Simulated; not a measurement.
# H₄O₃SeZr: a spread of methods and bases, part 2 of 2

Gaussian basis; the settings change from run to run. Earlier steps stand in the parts before.

## Step 8: SVWN5/x2c-TZVPPall

Input file in.yaml:

```yaml
crystal:
  periodic: [false, false, false]
  atoms:
    - {symbol: O, position_ang: [-1.259041, -0.016890, 1.649601]}
    - {symbol: Zr, position_ang: [-0.083499, -0.023647, 0.141956]}
    - {symbol: O, position_ang: [1.748195, 0.231872, 0.635979]}
    - {symbol: O, position_ang: [-0.235176, -1.640466, -0.874667]}
    - {symbol: Se, position_ang: [-0.893394, 2.000672, -1.311956]}
    - {symbol: H, position_ang: [-1.598604, -0.037565, 2.539695]}
    - {symbol: H, position_ang: [2.688606, 0.161413, 0.767479]}
    - {symbol: H, position_ang: [-0.570716, -2.431396, -1.285538]}
    - {symbol: H, position_ang: [0.203638, 1.756018, -2.262539]}
basis:
  gaussian: {orbitals: x2c-TZVPPall}
hamiltonian: {xc: {name: SVWN5}}
output: {forces: true}
```

Command:

```console
$ dft run in.yaml --threads 4 --pin off --events-out ev --progress --plain --max-ram 11315MiB
```

Log:

```text
Functional definition: SVWN5
  name "SVWN5"
  cite "Dirac, Proc. Camb. Phil. Soc. 26, 376 (1930) doi:10.1017/S0305004100016108"
  cite "Slater, Phys. Rev. 81, 385 (1951) doi:10.1103/PhysRev.81.385"
  cite "Vosko, Wilk & Nusair, Can. J. Phys. 58, 1200 (1980) doi:10.1139/p80-159"
  exchange = slater_x
  correlation = vwn5_c
1607 factors; their error is unknown
mean field evaluation 1: about -169976.8907 eV, gradient 1.2e2 eV
mean field evaluation 2: about -169723.9413 eV, gradient 3.3e2 eV
mean field evaluation 4: about -169996.7200 eV, gradient 2.6e1 eV
mean field evaluation 8: about -169998.0986 eV, gradient 6.3e-1 eV
mean field evaluation 16: about -169998.0743 eV, gradient 5.6e-3 eV
mean field -169998.07432826 eV, -6247.3140027304 hartree, gradient 1.0e-5 eV, S^2 0.000000; 0 other end points of the search recorded, 0 dependent functions left out
the calculation of the forces begins
reference -169998.07439909 eV, -6247.3140053331 hartree; 51, 51 occupied and 225, 225 virtual orbitals, 1607 factors
Total energy: -169998.07439909 eV, -6247.3140053331 hartree
Relativity: scalar
Atom 0 at    -1.259041    -0.016890     1.649601 Å, force     0.397574     0.033812    -0.849542 eV/Å
Atom 1 at    -0.083499    -0.023647     0.141956 Å, force     0.002083     0.045606    -0.037589 eV/Å
Atom 2 at     1.748195     0.231872     0.635979 Å, force    -0.911379     0.009617    -0.173968 eV/Å
Atom 3 at    -0.235176    -1.640466    -0.874667 Å, force     0.243393     0.780576     0.424169 eV/Å
Atom 4 at    -0.893394     2.000672    -1.311956 Å, force    -0.021166    -0.227399     0.285287 eV/Å
Atom 5 at    -1.598604    -0.037565     2.539695 Å, force    -0.221435    -0.016943     0.592414 eV/Å
Atom 6 at     2.688606     0.161413     0.767479 Å, force     0.621101    -0.050078     0.086640 eV/Å
Atom 7 at    -0.570716    -2.431396    -1.285538 Å, force    -0.218404    -0.522517    -0.269085 eV/Å
Atom 8 at     0.203638     1.756018    -2.262539 Å, force     0.108234    -0.052675    -0.058326 eV/Å
Dipole moment:     0.251192    -0.567959     0.358152 e Å
```

It took 3.4 s on 4 threads of Arm Neoverse V1, shared host.

Largest force 0.939 eV/Å, dipole 3.44 D.

## Step 9: RPBE/def2-SVPD

Set apart from the defaults: atoms shaken by 0.03 Å, finite nuclei, D4 dispersion, the search for lower states set to full.

Input file in.yaml:

```yaml
crystal:
  periodic: [false, false, false]
  atoms:
    - {symbol: O, position_ang: [-1.196608, -0.021564, 1.631152]}
    - {symbol: Zr, position_ang: [-0.106025, 0.017548, 0.129720]}
    - {symbol: O, position_ang: [1.739555, 0.260398, 0.652015]}
    - {symbol: O, position_ang: [-0.265052, -1.585016, -0.865327]}
    - {symbol: Se, position_ang: [-0.940068, 1.966769, -1.332614]}
    - {symbol: H, position_ang: [-1.624807, -0.011495, 2.591722]}
    - {symbol: H, position_ang: [2.704303, 0.224305, 0.733820]}
    - {symbol: H, position_ang: [-0.547511, -2.426325, -1.241664]}
    - {symbol: H, position_ang: [0.243222, 1.819341, -2.213965]}
basis:
  gaussian: {orbitals: def2-SVPD, nuclear_model: gaussian}
hamiltonian: {xc: {name: RPBE}, dispersion: d4}
scf: {lower_state_search: full}
```

Same command.

Log:

```text
Functional definition: RPBE
  name "RPBE"
  cite "Hammer, Hansen & Nørskov, Phys. Rev. B 59, 7413 (1999) doi:10.1103/PhysRevB.59.7413"
  cite "Perdew, Burke & Ernzerhof, Phys. Rev. Lett. 77, 3865 (1996) doi:10.1103/PhysRevLett.77.3865"
  parameter kappa = 0.804
  parameter beta = 0.06672455060314922
  exchange = rpbe_x(kappa = kappa, mu = beta*pi^2/3)
  correlation = pbe_c(beta = beta)
1540 factors; their error is unknown
mean field evaluation 1: about -72806.9519 eV, gradient 1.1e2 eV
mean field evaluation 2: about -72571.4238 eV, gradient 3.0e2 eV
mean field evaluation 4: about -72826.2081 eV, gradient 2.3e1 eV
mean field evaluation 8: about -72827.4814 eV, gradient 6.8e-1 eV
mean field evaluation 16: about -72827.4468 eV, gradient 7.5e-4 eV
mean field evaluation 32: about -72769.0644 eV, gradient 8.0e1 eV
mean field evaluation 64: about -72827.1356 eV, gradient 6.6e0 eV
mean field -72827.44675678 eV, -2676.3593040952 hartree, gradient 4.5e-5 eV, S^2 0.000000; 3 other end points of the search recorded, 0 dependent functions left out
reference -72827.44681995 eV, -2676.3593064167 hartree; 37, 37 occupied and 139, 139 virtual orbitals, 1540 factors
Total energy: -72828.04515686 eV, -2676.3812948926 hartree
```

Run time: 5.5 s. Hardware: 4 threads of Arm Neoverse V1, shared host.

## Step 10: All runs side by side

```tsv
level	charge	multiplicity	geometry	functions	energy (eV)	time
B97M-V/def2-SVPD	0	1	relaxed	176	-72817.244	11 s
wB97X/def2-TZVP	0	1	shaken	205	-72840.587	9.5 s
B97/def2-SVPD	1	2	relaxed	176	-72816.891	18 s
PBE/def2-TZVPD	1	2	relaxed	253	-72821.876	19 s
rPW86-PBE/def2-TZVPD	-1	2	scaled	253	-72882.821	21 s
PBEsol/STO-3G	-1	2	shaken	64	-165965.884	3.2 s
SVWN5/x2c-TZVPPall	0	1	relaxed	276	-169998.074	3.4 s
RPBE/def2-SVPD	0	1	shaken	176	-72828.045	5.5 s
```

## Step 11: Outcome

What follows sums up all 2 parts.

```
                                         quantity                       value
                                             runs                           8
                                         quickest        PBEsol/STO-3G, 3.2 s
                                          slowest  rPW86-PBE/def2-TZVPD, 21 s
spread of total energies, same state and geometry                  97180.8 eV
                  dipole, same state and geometry              3.44 to 3.56 D
```

In words: Run time spans a factor of 6, from PBEsol/STO-3G to rPW86-PBE/def2-TZVPD. The jobs differ in tasks and options as well as level. Total energies at one charge and spin differ by 97181 eV between levels, so only differences within one level mean anything. Some of these runs are scalar-relativistic and others not, which shifts the totals of all-electron atoms past neon by several eV an atom and more; core potentials, where a basis has them, take the core out of the total altogether. At the PBE0-D4/def2-TZVP geometry and in the same state, the sound runs without point charges leave forces up to 0.94 eV/Å (SVWN5/x2c-TZVPPall), against 9.4 eV/Å where the atoms were moved.
